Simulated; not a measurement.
# ZrSnSe3: a closer look at a trial structure, part 3 of 3

Aim: for this structure of ZrSnSe3, compute bands, density of states and charges, tighten the relaxation, compute its phonons and get the carriers' masses.

DFT PBE, scalar-relativistic, plane waves, PAW. The steps go on from the part before.

### 4 Phonons at the zone centre

input.yaml reads:

```yaml
crystal:
  lattice:
    - [5.0620431586, 0.0, 0.0]
    - [0.0, 5.0620431586, 0.0]
    - [0.0, 0.0, 6.1059839714]
  atoms:
    - { symbol: Zr, position: [0.5, 0.5, 0.5480315686] }
    - { symbol: Sn, position: [0.0, 0.0, 0.1519784995] }
    - { symbol: Se, position: [0.5, 0.0, 0.3969134201] }
    - { symbol: Se, position: [0.5, 0.5, 0.9437630417] }
    - { symbol: Se, position: [0.0, 0.5, 0.3969134201] }
basis:
  ecutwfc: 420
kpoints:
  mp_grid: { grid: [6, 6, 6] }
hamiltonian:
  xc: pbe
scf:
  occupations: { method: fixed }
output:
  eigenvalues: true
phonons:
  method: dfpt
  dielectric: true
  rigid_motions: translations
  eigenvectors: true
```

On the command line:

```sh
dft run input.yaml --threads 1 --pin off --max-ram 2560MiB --backend cpu --events-out ev --progress --plain --runs-dir out
```

Standard output:

```text
Warning: RAYON_NUM_THREADS=1 ignored (pool sized by the plan → 1); use --threads N
Engine: dft, x86_64-unknown-linux-gnu
Pseudopotentials: kind: paw
Pseudopotential: Zr, paw, valence charge 12, recommended cutoff 420 eV (normal), Zr.paw
Pseudopotential: Sn, paw, valence charge 14, recommended cutoff 420 eV (normal), Sn.paw
Pseudopotential: Se, paw, valence charge 16, recommended cutoff 420 eV (normal), Se.paw
Functional definition: PBE
  parameter kappa = 0.804
  parameter beta = 0.06672455060314922
  exchange = pbe_x(kappa = kappa, mu = beta*pi^2/3)
  correlation = pbe_c(beta = beta)
Crystal: 5 atoms, lattice volume = 156.461 Å³
Basis set: ecut = 420 eV, 3073 PW (Γ), exchange–correlation on 72×72×90 points (8 copies of the dense FFT grid, shifted against one another)
Bands: 45, of which v1, the nominal top of the filled ones, is band 37 counted from 1 (36 counted from 0)
Symmetry: 8 space group operations
k-points: 112 of 216 (irreducible under 1 space group operation, time reversal used)
Non-local potential: Zr, projectors of the file, l = 0: 3, l = 1: 2, l = 2: 2, l = 3: 2
Non-local potential: Sn, projectors of the file, l = 0: 2, l = 1: 2, l = 2: 2, l = 3: 2
Non-local potential: Se, projectors of the file, l = 0: 2, l = 1: 2, l = 2: 3, l = 3: 1
PAW form: soft (Blöchl's): semilocal exchange-correlation on the pseudo side does not see the compensation charge
PAW one-centre angular grid: Zr, 590 points (default); XC on 64 Gauss nodes
PAW one-centre angular grid: Sn, 590 points (default); XC on 64 Gauss nodes
PAW one-centre angular grid: Se, 590 points (default); XC on 64 Gauss nodes
Initial density: superposition of atomic densities (neutral atoms: chi_scale 0, normalization atom), corrected by the library's trained network
Initial wavefunctions: pseudopotential atomic-orbital guess
Functional: x = pbe(κ = 0.804, μ = 0.2195149727645171), c = pbe(β = 0.06672455060314922)
SCF iter   1: F=—  HF=-26619.240751 eV  |F-HF|=—  |Δ(HF+E_count)|=         —  Δρ=3.08e-3  dr2=5.22e-2  ethr=1.77e-3  ⟨swp⟩=4.9  Hψ=15368  notcnv=0  defer=642
preconditioner: auto → Resta (q_TF=auto, 2.408 Å⁻¹)  ε∞=4.8  [insulator: Δε(μ)=0.920 eV  Ē_g=7.723 eV  n_scr=36 (ndim 8)  ℏωp=15.1 eV  f_vac=0.141  ε∞_Penn≈4.8]
SCF iter   2: F=—  HF=-26619.234538 eV  |F-HF|=—  |Δ(HF+E_count)|=   6.21e-3  Δρ=1.34e-3  dr2=5.26e-3  ethr=7.06e-5  ⟨swp⟩=2.0  Hψ=6830  notcnv=0  defer=665
SCF iter   3: F=—  HF=-26619.234637 eV  |F-HF|=—  |Δ(HF+E_count)|=   9.96e-5  Δρ=6.17e-4  dr2=1.46e-3  ethr=7.11e-6  ⟨swp⟩=2.3  Hψ=7529  notcnv=0  defer=671
SCF iter   4: F=—  HF=-26619.234881 eV  |F-HF|=—  |Δ(HF+E_count)|=   2.43e-4  Δρ=2.45e-4  dr2=1.57e-4  ethr=1.98e-6  ⟨swp⟩=2.0  Hψ=6140  notcnv=0  defer=669
SCF iter   5: F=—  HF=-26619.234981 eV  |F-HF|=—  |Δ(HF+E_count)|=   9.98e-5  Δρ=7.09e-5  dr2=1.96e-5  ethr=2.12e-7  ⟨swp⟩=2.3  Hψ=7945  notcnv=0  defer=364
SCF iter   6: F=—  HF=-26619.234996 eV  |F-HF|=—  |Δ(HF+E_count)|=   1.48e-5  Δρ=3.89e-5  dr2=4.47e-6  ethr=2.65e-8  ⟨swp⟩=2.0  Hψ=8870  notcnv=0  defer=202
SCF iter   7: F=—  HF=-26619.235000 eV  |F-HF|=—  |Δ(HF+E_count)|=   4.75e-6  Δρ=1.44e-5  dr2=6.38e-7  ethr=6.05e-9  ⟨swp⟩=2.0  Hψ=8870  notcnv=0  defer=202
SCF iter   8: F=—  HF=-26619.235001 eV  |F-HF|=—  |Δ(HF+E_count)|=   9.81e-7  Δρ=6.70e-6  dr2=1.27e-7  ethr=8.62e-10  ⟨swp⟩=2.0  Hψ=8870  notcnv=0  defer=202
SCF iter   9: F=—  HF=-26619.235001 eV  |F-HF|=—  |Δ(HF+E_count)|=   1.89e-7  Δρ=2.80e-6  dr2=1.47e-8  ethr=1.72e-10  ⟨swp⟩=2.0  Hψ=7746  notcnv=0  defer=202
SCF iter  10: F=—  HF=-26619.235002 eV  |F-HF|=—  |Δ(HF+E_count)|=   3.79e-8  Δρ=8.96e-7  dr2=1.57e-9  ethr=1.99e-11  ⟨swp⟩=2.0  Hψ=7869  notcnv=0  defer=202
SCF iter  11: F=—  HF=-26619.235002 eV  |F-HF|=—  |Δ(HF+E_count)|=   2.02e-9  Δρ=3.00e-7  dr2=2.37e-10  ethr=2.13e-12  ⟨swp⟩=2.0  Hψ=8866  notcnv=0  defer=202
SCF iter  12: F=-26619.235002 eV  HF=-26619.235002 eV  |F-HF|=6.55e-11  |Δ(HF+E_count)|=  3.38e-10  Δρ=1.51e-7  dr2=6.37e-11  ethr=1.00e-12  ⟨swp⟩=12.5  Hψ=29765  notcnv=0
SCF 1 converged in 12 iterations: F = -26619.235002 eV  dr2 = 6.37e-11
DFPT response loops at Γ: preconditioner auto → Resta (q_TF=auto, 2.408 Å⁻¹)  ε∞=8.1 (no band partly filled); β = 1.00, the filter's whole step (`scf.mixing.beta` (0.50) is not read by the response loops at its default; to damp them type it under 1.00, their step now; it binds the ground state too); Broyden in place of MSR1
the response loops of the zone centre start from zero, take more passes and end by a threshold: the memory limit or budget leaves too little room for the subspace of the ground state's own states beside the solves, or none could be made (phonons.method)
```

It took 8.7 min on 1 thread of AMD EPYC 7R43 (Zen 3), shared host.

The run hit its time limit, so its numbers aren't used.

### 5 Seeking the band edges over the whole zone

input.yaml reads:

```yaml
crystal:
  lattice:
    - [5.0583312427, 0.0, 0.0]
    - [0.0, 5.0583312427, 0.0]
    - [0.0, 0.0, 6.1195197698]
  atoms:
    - { symbol: Zr, position: [0.5, 0.5, 0.5484701477] }
    - { symbol: Sn, position: [0.0, 0.0, 0.1521656003] }
    - { symbol: Se, position: [0.5, 0.0, 0.3967529755] }
    - { symbol: Se, position: [0.5, 0.5, 0.943458251] }
    - { symbol: Se, position: [0.0, 0.5, 0.3967529755] }
basis:
  ecutwfc: 420
kpoints:
  mp_grid: { grid: [6, 6, 6] }
  band_path: { path: [VBM, CBM], npoints: 2 }
hamiltonian:
  xc: pbe
scf:
  occupations: { method: gaussian, width: 0.02 }
output:
  forces: false
  stress: false
  eigenvalues: true
checkpoint:
  read: start.run
  write: ck
  compress: false
  write_wavefunctions: false
  write_every: 100000
```

On the command line:

```sh
dft run input.yaml --threads 1 --pin off --max-ram 2560MiB --backend cpu --events-out ev --progress --plain --runs-dir out
```

Standard output, shortened:

```text
[...]
SCF converged after 3 iterations
Free energy (F): -26619.234989 eV
[...]
E sigma→0 (E₀):  -26619.234989 eV
Fermi energy:    6.897718 eV
[...]
--- Band table (eV; the first three rows and the last of 40) ---
[...]
```

It took 2.1 min on 1 thread of AMD EPYC 7R43 (Zen 3), shared host; peak memory 0.54 GiB.

start.run is the saved state of the run that this one goes on from.

### 6 Levels beside the edges

Changes to input.yaml since step 5:

```diff
@@ -15,3 +15,2 @@
   mp_grid: { grid: [6, 6, 6] }
-  band_path: { path: [VBM, CBM], npoints: 2 }
 hamiltonian:
@@ -24,2 +23,35 @@
   eigenvalues: true
+  eigenstates:
+    kpoints:
+      - [-0.5, -0.5, 0.489583]
+      - [-0.483898832, -0.5, 0.489583]
+      - [-0.516101168, -0.5, 0.489583]
+      - [-0.5, -0.483898832, 0.489583]
+      - [-0.5, -0.516101168, 0.489583]
+      - [-0.5, -0.5, 0.509062036]
+      - [-0.5, -0.5, 0.470103964]
+      - [-0.488614755, -0.488614755, 0.489583]
+      - [-0.511385245, -0.511385245, 0.489583]
+      - [-0.488614755, -0.5, 0.503356759]
+      - [-0.511385245, -0.5, 0.475809241]
+      - [-0.5, -0.488614755, 0.503356759]
+      - [-0.5, -0.511385245, 0.475809241]
+      - [-0.490703986, -0.490703986, 0.500829227]
+      - [-0.509296014, -0.509296014, 0.478336773]
+      - [0.0, 0.0, 0.0]
+      - [0.016101168, 0.0, 0.0]
+      - [-0.016101168, 0.0, 0.0]
+      - [0.0, 0.016101168, 0.0]
+      - [0.0, -0.016101168, 0.0]
+      - [0.0, 0.0, 0.019479036]
+      - [0.0, 0.0, -0.019479036]
+      - [0.011385245, 0.011385245, 0.0]
+      - [-0.011385245, -0.011385245, 0.0]
+      - [0.011385245, 0.0, 0.013773759]
+      - [-0.011385245, 0.0, -0.013773759]
+      - [0.0, 0.011385245, 0.013773759]
+      - [0.0, -0.011385245, -0.013773759]
+      - [0.009296014, 0.009296014, 0.011246227]
+      - [-0.009296014, -0.009296014, -0.011246227]
+    e_range: [-2.40868, 2.40868]
 checkpoint:
```

On the command line:

```sh
dft run input.yaml --threads 1 --pin off --max-ram 2560MiB --backend cpu --events-out ev --progress --plain --runs-dir out
```

Standard output, shortened:

```text
[...]
NSCF: frozen V_eff on 30 k-points
SCF converged after 3 iterations
Free energy (F): -26619.234989 eV
[...]
E sigma→0 (E₀):  -26619.234989 eV
Fermi energy:    6.897718 eV
[...]
--- Band table (eV; the first three rows and the last of 40) ---
[...]
```

It took 57 s on 1 thread of AMD EPYC 7R43 (Zen 3), shared host; peak memory 0.53 GiB.

The search puts the valence top at k = (-0.500, -0.500, 0.490) and the conduction bottom at (0.000, 0.000, 0.000), 0.91 eV apart.

Curvature masses (electron masses; step 0.02 1/Å; n/a where the band is flat or the point is no extremum):

```tsv
carrier	band	x	y	z	[110]	[101]	[011]	[111]
hole	37	0.29	0.29	n/a	0.29	0.58	0.58	0.44
electron	38	0.36	0.36	27.04	0.37	0.71	0.71	0.54
```

Spin-orbit coupling is left out. 

### 7 Summary of results

This closing draws on all 3 parts.

| quantity | value |
| --- | --- |
| gap | 0.91 eV, indirect on the path |
| Bader charges | Zr +1.86, Sn +0.99, Se -0.98 to -0.89 e |
| gap over the zone | 0.91 eV, indirect |
| valence top, conduction bottom (fractional k) | (-0.500, -0.500, 0.490), (0.000, 0.000, 0.000) |
| hole masses | 0.29 to 0.58 m0 along the directions sampled, bands without a fitted extremum left out |
| electron masses | 0.36 to 27.04 m0 along the directions sampled |

What this shows: It has a gap of 0.91 eV, with the valence top at A and the conduction bottom at Γ on the path. Of the projected weight, the top eV of the valence band is Se 4p (80 %), and the lowest eV of the conduction band Zr 4d (61 %) and Sn 5p (31 %). Bader charges of up to 1.9 e point to polar bonding. The curvatures give 0.36 to 27.04 m0 for electrons and 0.29 to 0.58 m0 for holes. These cover the sampled directions only, and leave out those where a band is flat or has no extremum.
